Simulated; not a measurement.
Program: an electronic-structure code.

input.yaml

```yaml
crystal:
  lattice:
    - [0.0, 4.081, 4.081]
    - [4.081, 0.0, 4.081]
    - [4.081, 4.081, 0.0]
  atoms:
    - { symbol: Mg, position: [-0.02516411, 0.00862101, 0.00783015] }
    - { symbol: O, position: [0.27159805, 0.25339348, 0.23752443] }
    - { symbol: Mg, position: [0.14572841, -0.04839085, 0.45152601] }
    - { symbol: O, position: [0.21354559, 0.24779208, 0.76925392] }
    - { symbol: Mg, position: [-0.01531217, 0.49848904, 0.01559646] }
    - { symbol: O, position: [0.23876912, 0.74531996, 0.2406119] }
    - { symbol: Mg, position: [-0.01555795, 0.49826305, 0.50160886] }
    - { symbol: O, position: [0.23951194, 0.74503252, 0.77541465] }
    - { symbol: Mg, position: [0.5152396, -0.0166796, -0.02585804] }
    - { symbol: O, position: [0.70224912, 0.29628143, 0.26690671], spin: 0.06 }
    - { symbol: Mg, position: [0.51613197, -0.01664613, 0.52761367] }
    - { symbol: O, position: [0.70051835, 0.29808832, 0.73593695], spin: 0.06 }
    - { symbol: Mg, position: [0.47871195, 0.49998389, 0.01125007] }
    - { symbol: O, position: [0.72464519, 0.76668249, 0.25446524] }
    - { symbol: Mg, position: [0.43926192, 0.51449229, 0.52302692] }
    - { symbol: O, position: [0.74319534, 0.68187213, 0.78766938], spin: 0.05 }
    - { symbol: B, position: [0.76427857, 0.15320241, 0.54343061], spin: 0.19 }
magnetization:
  spin_polarized: true
basis:
  ecutwfc: 30.0
kpoints:
  mp_grid: { grid: [2, 2, 2] }
hamiltonian:
  xc: pbe
  pseudopotentials: { kind: paw, paw: { folder: soft_1 } }
scf:
  occupations: { method: gaussian, width: 0.02 }
  lower_state_search: "off"
  max_iter: 66
neb:
  images: 3
  f_tol: 0.05
  max_iterations: 8
  order_check: false
  final_atoms:
    - { symbol: Mg, position: [0.00972162, -3.113e-05, 0.00916594] }
    - { symbol: O, position: [0.26013035, 0.24901001, 0.2594584] }
    - { symbol: Mg, position: [0.03793771, 0.00134703, 0.49445553] }
    - { symbol: O, position: [0.24061224, 0.25566802, 0.76585886] }
    - { symbol: Mg, position: [0.02148257, 0.48218977, 0.02085387] }
    - { symbol: O, position: [0.26179736, 0.74430569, 0.26114936] }
    - { symbol: Mg, position: [0.02128432, 0.48217863, 0.50359965] }
    - { symbol: O, position: [0.26165382, 0.74455244, 0.76072348] }
    - { symbol: Mg, position: [0.49513778, 0.0012285, 0.03731791] }
    - { symbol: O, position: [0.76651023, 0.25568982, 0.24000405] }
    - { symbol: Mg, position: [0.49509784, 0.00108573, 0.49445867] }
    - { symbol: O, position: [0.76648011, 0.25559578, 0.76576294] }
    - { symbol: Mg, position: [0.50432408, 0.48210731, 0.02064411] }
    - { symbol: O, position: [0.76137255, 0.74451957, 0.26101971] }
    - { symbol: Mg, position: [0.51809502, 0.47499329, 0.51739343] }
    - { symbol: O, position: [0.68365485, 0.97823875, 0.68298694] }
    - { symbol: B, position: [0.7722713, -0.28736673, 0.77161315] }
```

Launched with:

```bash
$ dft run input.yaml --threads 2 --pin off --max-ram 5120MiB --backend cpu --events-out ev --progress --plain --runs-dir out
```

**Question.** Does this input run?

**Answer.** The program refused the input.

```
Error: inconsistent input (basis.ecutwfc, kpoints): the smallest per-k basis holds n_pw = 48 plane waves (k-point 3, counted from 0 among those solved) but the deck needs at least 67 band(s) per channel, and no run solves more bands than the smallest per-k basis has plane waves; raise basis.ecutwfc until the smallest per-k basis, which caps the automatic band count, holds at least 67 plane waves
```

Timing: the PBE path search behind this (17 atoms in its input) lasted 0.05 s of wall time on 2 threads of Arm Neoverse V1, with a peak memory of 0.057 GiB. The host was shared with other jobs. The program was a development build.
